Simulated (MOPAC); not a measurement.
**C7H16O (1-heptanol): MNDO**

Wanted: a geometry optimisation of C7H16O (1-heptanol). 

The calculation is run with MOPAC 23.2.5.

21 further runs of the same task are left out: 3 that didn't finish, 18 set aside as unsound or not needed.

**The experiment to reproduce.**

From CRC Handbook of Chemistry and Physics, for the gas at 298.15 K: heat of formation -80.4 kcal/mol.

The results are compared with them further down.

### Step 1. The molecule

C7H16O has 24 atoms, charge 0, and is taken as a singlet. SMILES: `CCCCCCCO`. All atoms were displaced at random from a relaxed shape. The run starts from this shape.

Some bond lengths: C1–C2 1.509 Å, C2–C3 1.540 Å, C3–C4 1.525 Å, C4–C5 1.551 Å, C5–C6 1.544 Å, C6–C7 1.555 Å, C7–O8 1.399 Å, C1–H9 1.068 Å, C1–H10 1.101 Å, C1–H11 1.071 Å, C2–H12 1.094 Å, C2–H13 1.085 Å, C3–H14 1.055 Å, C3–H15 1.084 Å, C4–H16 1.094 Å, C4–H17 1.094 Å. Some angles: C1–C2–C3 111.4°, C2–C3–C4 110.2°, C3–C4–C5 112.9°, C4–C5–C6 114.0°, C5–C6–C7 111.7°, C6–C7–O8 111.0°, C1–C2–H12 109.4°, C1–C2–H13 109.4°, C3–C2–H12 110.0°, C3–C2–H13 109.7°.

### Step 2. A geometry optimisation at MNDO

File c7h16o.mop:

```
MNDO DISP CYCLES=300 CHARGE=0 GRADIENTS GNORM=0.02 MULLIK AUX(PRECISION=6) T=10M THREADS=1
C7H16O optimise
CCCCCCCO
C     -0.611417    -3.354290    -0.572008
C      0.153418    -2.153727    -1.072805
C     -0.433840    -0.842001    -0.520890
C      0.362321     0.350592    -1.040438
C     -0.276254     1.712827    -0.662524
C     -0.399026     1.947085     0.858537
C      0.995324     2.051459     1.539199
O      0.874927     2.488448     2.862362
H     -1.642491    -3.297209    -0.843557
H     -0.575874    -3.403834     0.526944
H     -0.196126    -4.269297    -0.943132
H      0.133649    -2.140786    -2.166229
H      1.194156    -2.240691    -0.779373
H     -0.394937    -0.874922     0.533161
H     -1.462752    -0.751165    -0.849597
H      0.420253     0.317596    -2.132452
H      1.384708     0.333437    -0.652069
H      0.303601     2.511117    -1.113848
H     -1.276964     1.760516    -1.096453
H     -0.993396     1.202600     1.302973
H     -0.902967     2.915007     0.989052
H      1.457280     1.066244     1.513436
H      1.613810     2.759289     1.052778
H      0.255461     1.896536     3.341979
```

On the command line:

```
$ mopac c7h16o.mop
```

c7h16o.out:

```text
MOPAC v23.2.5
MNDO CALCULATION RESULTS
[...]
 *  GNORM      - EXIT WHEN GRADIENT NORM DROPS BELOW 0.020
[...]
           Empirical Formula: C7 H16 O  =    24 atoms
      MOLECULAR POINT GROUP   :   C1
[...]
 CYCLE:     1 TIME:   0.008 TIME LEFT: 10.00M  GRAD.:   192.228 HEAT: -70.18120
[...]
 CYCLE:   243 TIME:   0.000 TIME LEFT:  9.98M  GRAD.:     0.012 HEAT: -84.97957
[...]
     SCF FIELD WAS ACHIEVED
[...]
                              SUM =        -84.97957 KCAL/MOL = FINAL HEAT OF FORMATION
          TOTAL ENERGY            =      -1446.16410 EV
          ELECTRONIC ENERGY       =      -6753.73263 EV
          CORE-CORE REPULSION     =       5307.56854 EV
          COSMO AREA              =        186.22 SQUARE ANGSTROMS
          COSMO VOLUME            =        180.68 CUBIC ANGSTROMS
          GRADIENT NORM           =          0.01210          =       0.00247 PER ATOM
          IONIZATION POTENTIAL    =         11.198802 EV
          HOMO LUMO ENERGIES (EV) =        -11.199  3.171
          NO. OF FILLED LEVELS    =         25
          MOLECULAR WEIGHT        =        116.2028         POINT GROUP:  C1
[...]
                             CARTESIAN COORDINATES
   1    C       -0.705994452    -3.550385933    -0.816096313
   2    C        0.116419455    -2.299271733    -1.137279581
   3    C       -0.486088219    -0.981135485    -0.611833877
   4    C        0.360165351     0.266897859    -0.932376320
   5    C       -0.256225019     1.625101262    -0.540624904
   6    C       -0.327336229     1.998687345     0.951887734
   7    C        1.027287824     2.368310569     1.617422178
   8    O        0.885527844     2.877866117     2.910537643
   9    H       -1.723304506    -3.499657373    -1.254296911
  10    H       -0.814284634    -3.703991732     0.276754439
  11    H       -0.209178754    -4.451543286    -1.231218486
  12    H        0.242026298    -2.235625787    -2.242953364
  13    H        1.139937651    -2.433615238    -0.716788067
[...]
              NET ATOMIC CHARGES AND DIPOLE CONTRIBUTIONS
  ATOM NO.   TYPE          CHARGE      No. of ELECS.   s-Pop       p-Pop
    1          C           0.029406        3.9706     1.22047     2.75013
    2          C          -0.022081        4.0221     1.21982     2.80226
    3          C          -0.006180        4.0062     1.21982     2.78636
    4          C          -0.008634        4.0086     1.22035     2.78829
    5          C          -0.005172        4.0052     1.21975     2.78542
    6          C          -0.046546        4.0465     1.22737     2.81918
    7          C           0.155158        3.8448     1.22186     2.62298
    8          O          -0.324016        6.3240     1.81951     4.50451
    9          H          -0.004832        1.0048     1.00483
   10          H          -0.005690        1.0057     1.00569
   11          H          -0.005897        1.0059     1.00590
   12          H           0.005514        0.9945     0.99449
[...]
 DIPOLE           X         Y         Z       TOTAL
 POINT-CHG.    -0.082    -0.750    -0.460     0.884
 HYBRID        -0.199    -0.703     0.036     0.731
 SUM           -0.281    -1.453    -0.424     1.539
[...]
 * JOB ENDED NORMALLY *
[...]
```

Wall time 1.3 s (1 thread of Arm Neoverse V1, shared host).

The path in brief:

```
step  energy from the first frame kept (eV)  largest force (eV/Å)
   0                                 0.0000                3.0230
  10                                -0.5747                0.4293
  20                                -0.6158                0.2945
  30                                -0.6302                0.0552
  40                                -0.6343                0.0152
  50                                -0.6365                0.0586
  60                                -0.6387                0.0094
  70                                -0.6396                0.0249
  80                                -0.6400                0.0219
  90                                -0.6408                0.0093
 100                                -0.6408                0.0185
 110                                -0.6411                0.0073
 120                                -0.6412                0.0095
 130                                -0.6413                0.0130
 140                                -0.6414                0.0370
 150                                -0.6415                0.0043
 160                                -0.6416                0.0034
 170                                -0.6414                0.1043
 180                                -0.6416                0.0163
 190                                -0.6416                0.0071
 200                                -0.6416                0.0075
 210                                -0.6417                0.0095
 220                                -0.6417                0.0083
 230                                -0.6417                0.0036
 240                                -0.6417                0.0005
 242                                -0.6417                0.0002
```

After the run. Some bond lengths: C1–C2 1.531 Å, C2–C3 1.542 Å, C3–C4 1.542 Å, C4–C5 1.542 Å, C5–C6 1.540 Å, C6–C7 1.554 Å, C7–O8 1.397 Å, C1–H9 1.109 Å, C1–H10 1.109 Å, C1–H11 1.110 Å, C2–H12 1.115 Å, C2–H13 1.115 Å, C3–H14 1.114 Å, C3–H15 1.114 Å, C4–H16 1.116 Å, C4–H17 1.113 Å. Some angles: C1–C2–C3 114.7°, C2–C3–C4 114.0°, C3–C4–C5 116.2°, C4–C5–C6 118.6°, C5–C6–C7 115.6°, C6–C7–O8 113.2°, C1–C2–H12 108.4°, C1–C2–H13 108.4°, C3–C2–H12 109.5°, C3–C2–H13 109.5°.

### Step 3. Results

Level: MNDO.

```
               quantity           value
total energy at the end    -53.14555 Eh
          dipole moment          1.54 D
            HOMO energy       -11.20 eV
            LUMO energy         3.17 eV
          HOMO–LUMO gap        14.37 eV
      heat of formation  -85.0 kcal/mol
```

In words: At the final geometry: Some bond lengths: C1–C2 1.531 Å, C2–C3 1.542 Å, C3–C4 1.542 Å, C4–C5 1.542 Å, C5–C6 1.540 Å, C6–C7 1.554 Å, C7–O8 1.397 Å, C1–H9 1.109 Å, C1–H10 1.109 Å, C1–H11 1.110 Å, C2–H12 1.115 Å, C2–H13 1.115 Å, C3–H14 1.114 Å, C3–H15 1.114 Å, C4–H16 1.116 Å, C4–H17 1.113 Å. Some angles: C1–C2–C3 114.7°, C2–C3–C4 114.0°, C3–C4–C5 116.2°, C4–C5–C6 118.6°, C5–C6–C7 115.6°, C6–C7–O8 113.2°, C1–C2–H12 108.4°, C1–C2–H13 108.4°, C3–C2–H12 109.5°, C3–C2–H13 109.5°. The optimisation took 242 steps and changed the energy by -0.642 eV. The measured heat of formation at 298 K is -80.4 kcal/mol (CRC Handbook of Chemistry and Physics); the method is off by -4.6 kcal/mol.
